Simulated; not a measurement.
**LiZn3 (Fm-3m): frozen displacement of one atom in Python**

A script is to give a frozen displacement of one atom; the system is LiZn3 (Fm-3m).

Computed with the Python package of the program. Level of theory: DFT LDA, plane waves, PAW.

### 1 The structure

It takes space group Fm-3m (No. 225, cubic). Conventional cell: a = 6.022 Å, b = 6.022 Å, c = 6.022 Å, α = 90.00°, β = 90.00°, γ = 90.00°. Li (site symmetry m-3m) is surrounded by 8 Zn at 2.61 Å. Around Zn (site symmetry -43m) lie 4 Li at 2.61 Å and 4 Zn at 2.61 Å. Zn (site symmetry m-3m) is surrounded by 8 Zn at 2.61 Å.

The script holds or builds the structure itself.

### 2 The script

Contents of lizn3_push.py:

```python
# -*- coding: utf-8 -*-
"""Energy and force of LiZn3 as one atom is pushed off its site."""

import warnings

import dft
import numpy as np

warnings.simplefilter("ignore", dft.DeckWarning)

vectors = np.array([
    [0.0, 3.011111, 3.011111],
    [3.011111, 0.0, 3.011111],
    [3.011111, 3.011111, 0.0],
])
xtal = (
    dft.Lattice.of(vectors)
    .atom("Li", (0.0, 0.0, 0.0))
    .atom("Zn", (0.25, 0.25, 0.25))
    .atom("Zn", (0.75, 0.75, 0.75))
    .atom("Zn", (0.5, 0.5, 0.5))
)

inverse = np.linalg.inv(np.array(xtal.lattice.vectors))
home = np.array(xtal.sites[0].position)
values = np.linspace(-0.02, 0.02, 5)
energies, pulls = [], []
for shift in values:
    moved = xtal.move(0, to=home + shift * inverse[1])
    calculation = (
        moved.calculation()
        .pseudopotentials("paw")
        .occupations(dft.OccupationsMethod.FERMI_DIRAC, width=0.05)
        .kpoints(spacing=0.29)
        .functional("lda")
        .forces()
    )
    summary = calculation.run(threads=1).report
    energies.append(summary["free_energy_ev"])
    pulls.append(summary["forces_ev_ang"][0][1])

# the force is minus the slope of the free energy
print("shift (A)   dE (eV)   force along y (eV/A)")
for shift, e, f in zip(values, energies, pulls):
    print(f"{shift:8.3f} {e - energies[2]:10.5f} {f:12.4f}")
print(f"stiffness from energies {2 * np.polyfit(values, energies, 2)[0]:.3f}, from forces {-np.polyfit(values, pulls, 1)[0]:.3f} eV/A^2")
```

### 3 Running it

Command:

```sh
$ python lizn3_push.py
```

Log:

```text
shift (A)   dE (eV)   force along y (eV/A)
  -0.020    0.00061       0.0608
  -0.010    0.00015       0.0304
   0.000    0.00000       0.0000
   0.010    0.00015      -0.0304
   0.020    0.00061      -0.0608
stiffness from energies 3.042, from forces 3.042 eV/A^2
```

Wall time 25 s (1 thread of Arm Neoverse V2, shared host); peak memory 0.41 GiB.

### 4 The engine's runs

From the records of these 5 runs:

```
run  shift of atom 1 from run 1 (Å)  energy from run 3 (meV/atom)  SCF cycles  CPU time (s)
  1                           0.000                          0.15           8           5.8
  2                           0.010                          0.04           8           5.7
  3                           0.020                          0.00           8           1.5
  4                           0.030                          0.04           8           5.8
  5                           0.040                          0.15           8           5.8
```

Energies are free energies F = E - TS of the smeared occupations. 

### 5 Summary of results

| quantity | value |
| --- | --- |
| runs compared | 5 |
| range of energy | 0.15 meV/atom |
| lowest point, shift of atom 1 from run 1 (Å) | 0.020 |

**Reading.** The curvature of the energy gives 3.042 eV/Å² and the slope of the force 3.042 eV/Å², a positive curvature. Reading the output:
- For a metal this k-point mesh is coarse: on a finer one energies can move by several to tens of meV an atom and pressures by half a GPa or more, differences at one mesh by less.
- In a metal a curvature from energy changes of a few meV or less hangs on mesh and smearing, in size and even in sign.
- The structure comes from a database of computed cells and needn't be a stable or known phase.
- All periodic images of the atom move with it, so the curvature is one diagonal element of the zone-centre force constants and no normal mode; a positive value doesn't exclude soft modes in which several atoms move.
